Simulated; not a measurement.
# C₈H₁₆: one molecule under many settings

How do the results and run time of C₈H₁₆ respond when the settings are drawn wide?

Program: an electronic-structure code, Gaussian basis. Level of theory: the settings change from run to run. These are calculated values, not measurements.

1 further run of the same task is left out (it didn't finish).

### Step 1. The geometry

An earlier PBE0-D4 in a triple-zeta def2 set relaxation fixed the geometry.

SMILES `C[C@@H]1CCCC[C@@H]1C`, 24 atoms, charge 0, spin multiplicity 1.

Atoms are counted from 1 here; the program's logs count them from 0.

Bond lengths: C1–C2 1.525 Å, C1–H9 1.092 Å, C1–H10 1.092 Å, C1–H11 1.093 Å, C2–C3 1.530 Å, C2–C7 1.537 Å, C2–H12 1.098 Å, C3–C4 1.523 Å, C3–H13 1.097 Å, C3–H14 1.095 Å, C4–C5 1.522 Å, C4–H15 1.094 Å, C4–H16 1.096 Å, C5–C6 1.522 Å, C5–H17 1.098 Å, C5–H18 1.094 Å, C6–C7 1.526 Å, C6–H19 1.095 Å and more. Angles: C2–C1–H9 112.5°, C2–C1–H10 111.6°, C2–C1–H11 110.2°, H9–C1–H10 107.5°, H9–C1–H11 107.3°, H10–C1–H11 107.4°, C1–C2–C3 111.7°, C1–C2–C7 113.7°, C1–C2–H12 107.0°, C3–C2–C7 109.6°, C3–C2–H12 107.5°, C7–C2–H12 107.0°, C2–C3–C4 112.7°, C2–C3–H13 108.7°, C2–C3–H14 109.8°, C4–C3–H13 108.6°, C4–C3–H14 110.4°, H13–C3–H14 106.5° and more.

### Step 2. LC-wPBE/aug-cc-pVDZ

Set apart from the defaults: a point charge of 2.00 e beside it.

in.yaml reads:

```yaml
crystal:
  periodic: [false, false, false]
  atoms:
    - {symbol: C, position_ang: [0.622290, -1.081404, -1.526323]}
    - {symbol: C, position_ang: [0.890041, -0.638778, -0.092258]}
    - {symbol: C, position_ang: [0.081157, -1.460249, 0.913243]}
    - {symbol: C, position_ang: [-1.405752, -1.133533, 0.877236]}
    - {symbol: C, position_ang: [-1.641873, 0.353022, 1.101294]}
    - {symbol: C, position_ang: [-0.844919, 1.195300, 0.115617]}
    - {symbol: C, position_ang: [0.643437, 0.859531, 0.148742]}
    - {symbol: C, position_ang: [1.436146, 1.751919, -0.791437]}
    - {symbol: H, position_ang: [-0.403592, -0.878060, -1.841446]}
    - {symbol: H, position_ang: [1.287922, -0.581604, -2.232596]}
    - {symbol: H, position_ang: [0.786548, -2.157549, -1.626792]}
    - {symbol: H, position_ang: [1.953241, -0.824707, 0.107600]}
    - {symbol: H, position_ang: [0.460887, -1.254361, 1.921730]}
    - {symbol: H, position_ang: [0.241231, -2.528331, 0.732774]}
    - {symbol: H, position_ang: [-1.934665, -1.720435, 1.634179]}
    - {symbol: H, position_ang: [-1.829709, -1.428767, -0.089393]}
    - {symbol: H, position_ang: [-1.336053, 0.613668, 2.122647]}
    - {symbol: H, position_ang: [-2.708168, 0.587192, 1.027222]}
    - {symbol: H, position_ang: [-0.980497, 2.260356, 0.331539]}
    - {symbol: H, position_ang: [-1.232299, 1.040875, -0.899096]}
    - {symbol: H, position_ang: [0.992643, 1.062136, 1.171588]}
    - {symbol: H, position_ang: [1.071539, 1.675373, -1.819257]}
    - {symbol: H, position_ang: [1.352760, 2.800452, -0.493756]}
    - {symbol: H, position_ang: [2.497687, 1.487957, -0.793054]}
basis:
  gaussian: {orbitals: aug-cc-pVDZ, point_charges: [{charge: 2.00, position_ang: [5.286, 0.821, -0.315]}]}
hamiltonian: {xc: {name: LC-wPBE}}
```

On the command line:

```
dft run in.yaml --threads 4 --pin off --events-out ev --progress --plain --max-ram 66560MiB --backend cuda --devices 0, --max-vram 37GiB
```

The program printed:

```text
Functional definition: LC-wPBE
  name "LC-wPBE"
  cite "Vydrov & Scuseria, J. Chem. Phys. 125, 234109 (2006) doi:10.1063/1.2409292"
  cite "Heyd & Scuseria, J. Chem. Phys. 120, 7274 (2004) doi:10.1063/1.1668634"
  cite "Ernzerhof & Perdew, J. Chem. Phys. 109, 3313 (1998) doi:10.1063/1.476928"
  cite "Perdew, Burke & Ernzerhof, Phys. Rev. Lett. 77, 3865 (1996) doi:10.1103/PhysRevLett.77.3865"
  parent pbe
  parameter omega = 0.4/bohr
  exchange = pbe_x_sr(omega) + exact_x_lr(omega)
  correlation = pbe_c
2896 factors; their error is unknown
1711 factors; integrals over basis functions are off by at most 2.2e-6 eV
mean field evaluation 1: about -8543.7130 eV, gradient 6.6e1 eV
mean field evaluation 2: about -8530.7080 eV, gradient 8.9e1 eV
mean field evaluation 4: about -8554.6746 eV, gradient 8.6e0 eV
mean field evaluation 8: about -8555.4276 eV, gradient 7.8e-1 eV
mean field evaluation 16: about -8555.3714 eV, gradient 8.6e-2 eV
mean field evaluation 32: about -8555.3718 eV, gradient 1.1e-4 eV
mean field -8555.37180611 eV, -314.4041148354 hartree, gradient 4.3e-5 eV, S^2 0.000000; 4 other end points of the search recorded, 0 dependent functions left out
reference -8555.37180614 eV, -314.4041148365 hartree; 32, 32 occupied and 296, 296 virtual orbitals, 2896 factors
Total energy: -8555.37180614 eV, -314.4041148365 hartree
```

It took 6 s on 1 × H100 (card shared with other runs) with 4 threads of AMD EPYC 7R13, shared host.

### Step 3. wPBEh/aug-cc-pVDZ

Set apart from the defaults: coordinates scaled by 1.05.

in.yaml reads:

```yaml
crystal:
  periodic: [false, false, false]
  atoms:
    - {symbol: C, position_ang: [0.653405, -1.135474, -1.602639]}
    - {symbol: C, position_ang: [0.934543, -0.670716, -0.096871]}
    - {symbol: C, position_ang: [0.085215, -1.533262, 0.958905]}
    - {symbol: C, position_ang: [-1.476040, -1.190210, 0.921098]}
    - {symbol: C, position_ang: [-1.723966, 0.370673, 1.156358]}
    - {symbol: C, position_ang: [-0.887165, 1.255065, 0.121397]}
    - {symbol: C, position_ang: [0.675609, 0.902508, 0.156179]}
    - {symbol: C, position_ang: [1.507953, 1.839515, -0.831008]}
    - {symbol: H, position_ang: [-0.423771, -0.921963, -1.933519]}
    - {symbol: H, position_ang: [1.352318, -0.610685, -2.344226]}
    - {symbol: H, position_ang: [0.825875, -2.265427, -1.708132]}
    - {symbol: H, position_ang: [2.050904, -0.865943, 0.112980]}
    - {symbol: H, position_ang: [0.483931, -1.317079, 2.017816]}
    - {symbol: H, position_ang: [0.253293, -2.654748, 0.769412]}
    - {symbol: H, position_ang: [-2.031399, -1.806457, 1.715888]}
    - {symbol: H, position_ang: [-1.921194, -1.500205, -0.093863]}
    - {symbol: H, position_ang: [-1.402856, 0.644351, 2.228779]}
    - {symbol: H, position_ang: [-2.843576, 0.616552, 1.078583]}
    - {symbol: H, position_ang: [-1.029522, 2.373374, 0.348116]}
    - {symbol: H, position_ang: [-1.293914, 1.092919, -0.944051]}
    - {symbol: H, position_ang: [1.042275, 1.115243, 1.230167]}
    - {symbol: H, position_ang: [1.125116, 1.759142, -1.910220]}
    - {symbol: H, position_ang: [1.420398, 2.940474, -0.518444]}
    - {symbol: H, position_ang: [2.622571, 1.562355, -0.832707]}
basis:
  gaussian: {orbitals: aug-cc-pVDZ}
hamiltonian: {xc: {name: wPBEh}}
output: {forces: true}
```

Same command.

The program printed, cut to the lines that bear on the results:

```text
Functional definition: wPBEh
  name "wPBEh"
  cite "Heyd, Scuseria & Ernzerhof, J. Chem. Phys. 118, 8207 (2003) doi:10.1063/1.1564060"
  cite "Krukau, Vydrov, Izmaylov & Scuseria, J. Chem. Phys. 125, 224106 (2006) doi:10.1063/1.2404663"
  cite "Heyd & Scuseria, J. Chem. Phys. 120, 7274 (2004) doi:10.1063/1.1668634"
  cite "Ernzerhof & Perdew, J. Chem. Phys. 109, 3313 (1998) doi:10.1063/1.476928"
  cite "Perdew, Burke & Ernzerhof, Phys. Rev. Lett. 77, 3865 (1996) doi:10.1103/PhysRevLett.77.3865"
  parent pbe
[...]
2896 factors; their error is unknown
353 factors; integrals over basis functions are off by at most 2.0e-7 eV
[...]
mean field -8547.92226734 eV, -314.1303493348 hartree, gradient 1.4e-5 eV, S^2 0.000000; 0 other end points of the search recorded, 0 dependent functions left out
[...]
Atom 14 at    -2.031399    -1.806457     1.715888 Å, force     0.742540     0.814602    -0.958749 eV/Å
Atom 15 at    -1.921194    -1.500205    -0.093863 Å, force     0.602517     0.425246     1.257433 eV/Å
Atom 16 at    -1.402856     0.644351     2.228779 Å, force    -0.359605    -0.361116    -1.366086 eV/Å
Atom 17 at    -2.843576     0.616552     1.078583 Å, force     1.425958    -0.331506     0.032220 eV/Å
Atom 18 at    -1.029522     2.373374     0.348116 Å, force     0.201440    -1.427947    -0.223994 eV/Å
Atom 19 at    -1.293914     1.092919    -0.944051 Å, force     0.525641     0.149145     1.347715 eV/Å
Atom 20 at     1.042275     1.115243     1.230167 Å, force    -0.454614    -0.273116    -1.370570 eV/Å
Atom 21 at     1.125116     1.759142    -1.910220 Å, force     0.447217     0.063786     1.371797 eV/Å
Atom 22 at     1.420398     2.940474    -0.518444 Å, force     0.081752    -1.408923    -0.346502 eV/Å
Atom 23 at     2.622571     1.562355    -0.832707 Å, force    -1.420158     0.308026     0.044740 eV/Å
Dipole moment:     0.003909    -0.003662     0.023280 e Å
```

Run time: 4.1 s. Hardware: 1 × H100 (card shared with other runs) with 4 threads of AMD EPYC 7R13, shared host.

Largest force 1.470 eV/Å, dipole 0.11 D.

### Step 4. SPW92/def2-SVP

Set apart from the defaults: atoms shaken by 0.03 Å, the search for lower states set to off.

in.yaml reads:

```yaml
crystal:
  periodic: [false, false, false]
  atoms:
    - {symbol: C, position_ang: [0.592828, -1.061703, -1.529044]}
    - {symbol: C, position_ang: [0.895145, -0.613553, -0.102732]}
    - {symbol: C, position_ang: [0.060690, -1.504124, 0.880965]}
    - {symbol: C, position_ang: [-1.380455, -1.137659, 0.892166]}
    - {symbol: C, position_ang: [-1.616884, 0.327871, 1.091924]}
    - {symbol: C, position_ang: [-0.860041, 1.208668, 0.124190]}
    - {symbol: C, position_ang: [0.606695, 0.880284, 0.141701]}
    - {symbol: C, position_ang: [1.406977, 1.730055, -0.754073]}
    - {symbol: H, position_ang: [-0.347962, -0.895987, -1.834841]}
    - {symbol: H, position_ang: [1.276683, -0.556725, -2.195333]}
    - {symbol: H, position_ang: [0.773682, -2.145070, -1.600404]}
    - {symbol: H, position_ang: [1.924161, -0.793478, 0.138164]}
    - {symbol: H, position_ang: [0.491307, -1.231239, 1.940538]}
    - {symbol: H, position_ang: [0.259166, -2.499622, 0.723565]}
    - {symbol: H, position_ang: [-1.960151, -1.718027, 1.652204]}
    - {symbol: H, position_ang: [-1.813960, -1.406025, -0.083634]}
    - {symbol: H, position_ang: [-1.403229, 0.626140, 2.091017]}
    - {symbol: H, position_ang: [-2.703071, 0.601865, 1.033534]}
    - {symbol: H, position_ang: [-1.015894, 2.262574, 0.323248]}
    - {symbol: H, position_ang: [-1.248507, 1.077815, -0.899679]}
    - {symbol: H, position_ang: [1.006931, 1.085755, 1.171125]}
    - {symbol: H, position_ang: [1.097341, 1.722587, -1.806754]}
    - {symbol: H, position_ang: [1.323153, 2.805879, -0.496771]}
    - {symbol: H, position_ang: [2.509077, 1.449853, -0.826150]}
basis:
  gaussian: {orbitals: def2-SVP}
hamiltonian: {xc: {name: SPW92}}
scf: {lower_state_search: off}
output: {forces: true}
```

On the command line:

```
dft run in.yaml --threads 4 --pin off --events-out ev --progress --plain --max-ram 66560MiB --backend cpu
```

The program printed, cut to the lines that bear on the results:

```text
Functional definition: SPW92
  name "SPW92"
  cite "Dirac, Proc. Camb. Phil. Soc. 26, 376 (1930) doi:10.1017/S0305004100016108"
  cite "Slater, Phys. Rev. 81, 385 (1951) doi:10.1103/PhysRev.81.385"
  cite "Perdew & Wang, Phys. Rev. B 45, 13244 (1992) doi:10.1103/PhysRevB.45.13244"
[...]
2192 factors; their error is unknown
[...]
mean field -8470.01351764 eV, -311.2672555921 hartree, gradient 7.7e-6 eV, S^2 0.000000; 0 other end points of the search recorded, 0 dependent functions left out
[...]
reference -8470.01355290 eV, -311.2672568878 hartree; 32, 32 occupied and 160, 160 virtual orbitals, 2192 factors
Total energy: -8470.01355290 eV, -311.2672568878 hartree
Atom 0 at     0.592828    -1.061703    -1.529044 Å, force     4.226358    -0.802539     2.205086 eV/Å
Atom 1 at     0.895145    -0.613553    -0.102732 Å, force    -2.728225    -0.512306     0.119450 eV/Å
[...]
Atom 16 at    -1.403229     0.626140     2.091017 Å, force     0.812252     0.371063     1.752487 eV/Å
Atom 17 at    -2.703071     0.601865     1.033534 Å, force     0.081845    -0.376735    -0.200750 eV/Å
Atom 18 at    -1.015894     2.262574     0.323248 Å, force    -0.103461     0.958854     0.371357 eV/Å
Atom 19 at    -1.248507     1.077815    -0.899679 Å, force    -0.148470    -0.227897    -0.463971 eV/Å
Atom 20 at     1.006931     1.085755     1.171125 Å, force    -0.281026    -0.094539     0.058012 eV/Å
Atom 21 at     1.097341     1.722587    -1.806754 Å, force    -0.479080    -0.305436    -0.550893 eV/Å
Atom 22 at     1.323153     2.805879    -0.496771 Å, force     0.184737     0.101200     0.251339 eV/Å
Atom 23 at     2.509077     1.449853    -0.826150 Å, force    -0.697348     0.200500     0.413435 eV/Å
Dipole moment:    -0.010400     0.010735    -0.005888 e Å
Checks for a lower state left out: stability, starts, cluster_reference, orbital_swaps, neighbouring_geometries, increment
```

Run time: 1.8 s. Hardware: 4 threads of AMD EPYC 7R13, shared host.

Largest force 5.297 eV/Å, dipole 0.08 D.

### Step 5. PBE0/cc-pVDZ

Set apart from the defaults: charge +1, multiplicity 2, restricted open-shell orbitals, atoms shaken by 0.15 Å.

in.yaml reads:

```yaml
crystal:
  periodic: [false, false, false]
  atoms:
    - {symbol: C, position_ang: [0.842174, -0.965346, -1.370832]}
    - {symbol: C, position_ang: [1.101205, -0.587567, -0.097879]}
    - {symbol: C, position_ang: [-0.000576, -1.379130, 0.953773]}
    - {symbol: C, position_ang: [-1.431722, -0.982545, 0.652426]}
    - {symbol: C, position_ang: [-1.787164, 0.337473, 0.907433]}
    - {symbol: C, position_ang: [-1.037975, 1.183508, 0.219244]}
    - {symbol: C, position_ang: [0.560598, 0.539418, 0.392672]}
    - {symbol: C, position_ang: [1.422615, 1.741093, -1.017385]}
    - {symbol: H, position_ang: [-0.421181, -0.780459, -1.900651]}
    - {symbol: H, position_ang: [1.189224, -0.636068, -2.415182]}
    - {symbol: H, position_ang: [0.636465, -1.938828, -1.550958]}
    - {symbol: H, position_ang: [2.011980, -0.762616, -0.025112]}
    - {symbol: H, position_ang: [0.338617, -1.306643, 1.955409]}
    - {symbol: H, position_ang: [0.207736, -2.455726, 0.839554]}
    - {symbol: H, position_ang: [-1.701768, -1.332087, 1.589481]}
    - {symbol: H, position_ang: [-1.925694, -1.413513, -0.284060]}
    - {symbol: H, position_ang: [-1.227916, 0.558290, 2.176291]}
    - {symbol: H, position_ang: [-2.804407, 0.486094, 1.144351]}
    - {symbol: H, position_ang: [-1.087816, 2.327007, 0.370905]}
    - {symbol: H, position_ang: [-1.116820, 0.864288, -0.787802]}
    - {symbol: H, position_ang: [1.064900, 1.269049, 1.132051]}
    - {symbol: H, position_ang: [1.127927, 1.639868, -1.991269]}
    - {symbol: H, position_ang: [1.417091, 2.507650, -0.511282]}
    - {symbol: H, position_ang: [2.592927, 1.344037, -0.918139]}
basis:
  gaussian: {orbitals: cc-pVDZ}
total_charge: 1
magnetization: {spin_polarized: false, initial_magnetization: 1}
hamiltonian: {xc: {name: PBE0}}
```

Launched as before.

The program printed:

```text
Functional definition: PBE0
  name "PBE0"
  cite "Adamo & Barone, J. Chem. Phys. 110, 6158 (1999) doi:10.1063/1.478522"
  cite "Perdew, Burke & Ernzerhof, Phys. Rev. Lett. 77, 3865 (1996) doi:10.1103/PhysRevLett.77.3865"
  parent pbe
  parameter a = 0.25
  parameter kappa = 0.804
  parameter beta = 0.06672455060314922
  exchange = (1 - a)*pbe_x(kappa = kappa, mu = beta*pi^2/3) + a*exact_x
  correlation = pbe_c(beta = beta)
2440 factors; their error is unknown
mean field evaluation 1: about -8507.4674 eV, gradient 8.9e1 eV
mean field evaluation 2: about -8490.2243 eV, gradient 1.2e2 eV
mean field evaluation 4: about -8527.8789 eV, gradient 1.1e1 eV
mean field evaluation 8: about -8528.2296 eV, gradient 3.6e-1 eV
mean field evaluation 16: about -8528.1978 eV, gradient 5.9e-4 eV
mean field -8528.19784335 eV, -313.4054901232 hartree, gradient 3.4e-5 eV, S^2 0.750000; 0 other end points of the search recorded, 0 dependent functions left out
reference -8528.19787738 eV, -313.4054913736 hartree; 32, 31 occupied and 160, 161 virtual orbitals, 2440 factors
Total energy: -8528.19787738 eV, -313.4054913736 hartree
```

It took 6.5 s on 4 threads of AMD EPYC 7R13, shared host.

### Step 6. BLYP/6-31G*

Options: multiplicity 3, coordinates scaled by 1.12.

in.yaml reads:

```yaml
crystal:
  periodic: [false, false, false]
  atoms:
    - {symbol: C, position_ang: [0.696965, -1.211173, -1.709481]}
    - {symbol: C, position_ang: [0.996846, -0.715431, -0.103329]}
    - {symbol: C, position_ang: [0.090896, -1.635479, 1.022832]}
    - {symbol: C, position_ang: [-1.574442, -1.269557, 0.982504]}
    - {symbol: C, position_ang: [-1.838897, 0.395385, 1.233449]}
    - {symbol: C, position_ang: [-0.946309, 1.338736, 0.129491]}
    - {symbol: C, position_ang: [0.720650, 0.962675, 0.166591]}
    - {symbol: C, position_ang: [1.608483, 1.962149, -0.886409]}
    - {symbol: H, position_ang: [-0.452023, -0.983428, -2.062420]}
    - {symbol: H, position_ang: [1.442473, -0.651397, -2.500508]}
    - {symbol: H, position_ang: [0.880934, -2.416455, -1.822008]}
    - {symbol: H, position_ang: [2.187630, -0.923672, 0.120511]}
    - {symbol: H, position_ang: [0.516193, -1.404884, 2.152338]}
    - {symbol: H, position_ang: [0.270179, -2.831731, 0.820706]}
    - {symbol: H, position_ang: [-2.166825, -1.926887, 1.830280]}
    - {symbol: H, position_ang: [-2.049274, -1.600219, -0.100120]}
    - {symbol: H, position_ang: [-1.496380, 0.687308, 2.377364]}
    - {symbol: H, position_ang: [-3.033148, 0.657655, 1.150489]}
    - {symbol: H, position_ang: [-1.098157, 2.531599, 0.371324]}
    - {symbol: H, position_ang: [-1.380175, 1.165780, -1.006987]}
    - {symbol: H, position_ang: [1.111760, 1.189593, 1.312178]}
    - {symbol: H, position_ang: [1.200124, 1.876418, -2.037568]}
    - {symbol: H, position_ang: [1.515091, 3.136506, -0.553007]}
    - {symbol: H, position_ang: [2.797409, 1.666512, -0.888221]}
basis:
  gaussian: {orbitals: "6-31G*"}
magnetization: {spin_polarized: true, initial_magnetization: 2}
hamiltonian: {xc: {name: BLYP}}
output: {forces: true}
```

The command is unchanged.

The program printed, cut to the lines that bear on the results:

```text
Functional definition: BLYP
  name "BLYP"
  cite "Becke, Phys. Rev. A 38, 3098 (1988) doi:10.1103/PhysRevA.38.3098"
  cite "Lee, Yang & Parr, Phys. Rev. B 37, 785 (1988) doi:10.1103/PhysRevB.37.785"
[...]
2040 factors; their error is unknown
[...]
mean field -8539.59975623 eV, -313.8245026928 hartree, gradient 8.4e-6 eV, S^2 2.002013; 10 other end points of the search recorded, 0 dependent functions left out
[...]
reference -8539.60023050 eV, -313.8245201219 hartree; 33, 31 occupied and 119, 121 virtual orbitals, 2040 factors
Total energy: -8539.60023050 eV, -313.8245201219 hartree
Atom 0 at     0.696965    -1.211173    -1.709481 Å, force    -0.050613     0.196063    -0.123292 eV/Å
Atom 1 at     0.996846    -0.715431    -0.103329 Å, force    -1.104224    -1.965715    -1.064507 eV/Å
Atom 2 at     0.090896    -1.635479     1.022832 Å, force    -0.476565     1.820295     0.346455 eV/Å
[...]
Atom 14 at    -2.166825    -1.926887     1.830280 Å, force     0.869789     1.324169    -1.076524 eV/Å
Atom 15 at    -2.049274    -1.600219    -0.100120 Å, force     1.250926     0.745108     2.405029 eV/Å
Atom 16 at    -1.496380     0.687308     2.377364 Å, force    -0.608928    -0.618980    -2.567809 eV/Å
Atom 17 at    -3.033148     0.657655     1.150489 Å, force     2.182862    -0.781662    -0.060846 eV/Å
Atom 18 at    -1.098157     2.531599     0.371324 Å, force     0.620986    -1.411688     0.275782 eV/Å
Atom 19 at    -1.380175     1.165780    -1.006987 Å, force     1.060994     0.168843     2.589485 eV/Å
Atom 20 at     1.111760     1.189593     1.312178 Å, force    -0.831313    -0.376080    -2.132996 eV/Å
Atom 21 at     1.200124     1.876418    -2.037568 Å, force     0.875295     0.026072     2.704169 eV/Å
Atom 22 at     1.515091     3.136506    -0.553007 Å, force    -0.034152    -2.538051    -0.240890 eV/Å
Atom 23 at     2.797409     1.666512    -0.888221 Å, force    -2.639518     0.512256     0.108833 eV/Å
Dipole moment:    -0.070400     0.045494     0.028467 e Å
```

It took 24 s on 4 threads of AMD EPYC 7R13, shared host.

Largest force 2.842 eV/Å, dipole 0.43 D, ⟨S²⟩ 2.002.

### Step 7. CCSD(T)/6-31++G**

This run has coordinates scaled by 0.96, relativity set to scalar.

in.yaml reads:

```yaml
crystal:
  periodic: [false, false, false]
  atoms:
    - {symbol: C, position_ang: [0.597399, -1.038148, -1.465270]}
    - {symbol: C, position_ang: [0.854439, -0.613226, -0.088568]}
    - {symbol: C, position_ang: [0.077911, -1.401839, 0.876713]}
    - {symbol: C, position_ang: [-1.349522, -1.088192, 0.842146]}
    - {symbol: C, position_ang: [-1.576198, 0.338901, 1.057242]}
    - {symbol: C, position_ang: [-0.811122, 1.147488, 0.110992]}
    - {symbol: C, position_ang: [0.617700, 0.825150, 0.142793]}
    - {symbol: C, position_ang: [1.378700, 1.681842, -0.759779]}
    - {symbol: H, position_ang: [-0.387448, -0.842938, -1.767789]}
    - {symbol: H, position_ang: [1.236405, -0.558340, -2.143293]}
    - {symbol: H, position_ang: [0.755086, -2.071247, -1.561721]}
    - {symbol: H, position_ang: [1.875112, -0.791719, 0.103296]}
    - {symbol: H, position_ang: [0.442451, -1.204186, 1.844861]}
    - {symbol: H, position_ang: [0.231582, -2.427198, 0.703463]}
    - {symbol: H, position_ang: [-1.857279, -1.651618, 1.568812]}
    - {symbol: H, position_ang: [-1.756520, -1.371616, -0.085817]}
    - {symbol: H, position_ang: [-1.282611, 0.589121, 2.037741]}
    - {symbol: H, position_ang: [-2.599841, 0.563704, 0.986133]}
    - {symbol: H, position_ang: [-0.941278, 2.169942, 0.318278]}
    - {symbol: H, position_ang: [-1.183007, 0.999240, -0.863132]}
    - {symbol: H, position_ang: [0.952937, 1.019651, 1.124724]}
    - {symbol: H, position_ang: [1.028677, 1.608358, -1.746487]}
    - {symbol: H, position_ang: [1.298650, 2.688434, -0.474006]}
    - {symbol: H, position_ang: [2.397779, 1.428439, -0.761332]}
basis:
  gaussian: {orbitals: "6-31++G**"}
hamiltonian: {xc: {name: HF}, pseudopotentials: {relativity: scalar}}
correlation: {method: ccsd_t}
```

On the command line:

```
dft run in.yaml --threads 4 --pin off --events-out ev --progress --plain --max-ram 66560MiB --backend cuda --devices 0, --max-vram 37GiB
```

The program printed, cut to the lines that bear on the results:

```text
Functional definition: HF
  name "HF"
  cite "Fock, Z. Phys. 61, 126 (1930) doi:10.1007/BF01340294"
  parent pbe
[...]
2249 factors; integrals over basis functions are off by at most 1.4e-3 eV
[...]
mean field -8500.00333560 eV, -312.3693610741 hartree, gradient 3.4e-6 eV, S^2 0.000000; 0 other end points of the search recorded, 0 dependent functions left out
8 core orbitals not correlated: weight in the atoms' cores, before any rotation towards them, 1.000 or more for the frozen orbitals, at most 0.000 for the correlated occupied ones
reference -8500.00333560 eV, -312.3693610741 hartree; 24, 24 occupied and 216, 216 virtual orbitals, 2249 factors
second order -31.83124879 eV of doubles, -0.00000000 eV of singles
cycle   1  -33.35725276 eV  change    -1.5e0 eV  update   1.0e-1
[...]
cycle   7  -34.23173112 eV  change    1.1e-5 eV  update   5.4e-5
perturbative correction -1.07133912 eV, -0.0393709864 hartree
Total energy: -8535.30640584 eV, -313.6667249761 hartree
Relativity: scalar
```

Wall time 4.3 s (1 × H100 (card shared with other runs) with 4 threads of AMD EPYC 7R13, shared host).

T1 0.008.

(Continued in part 2 of 2.)
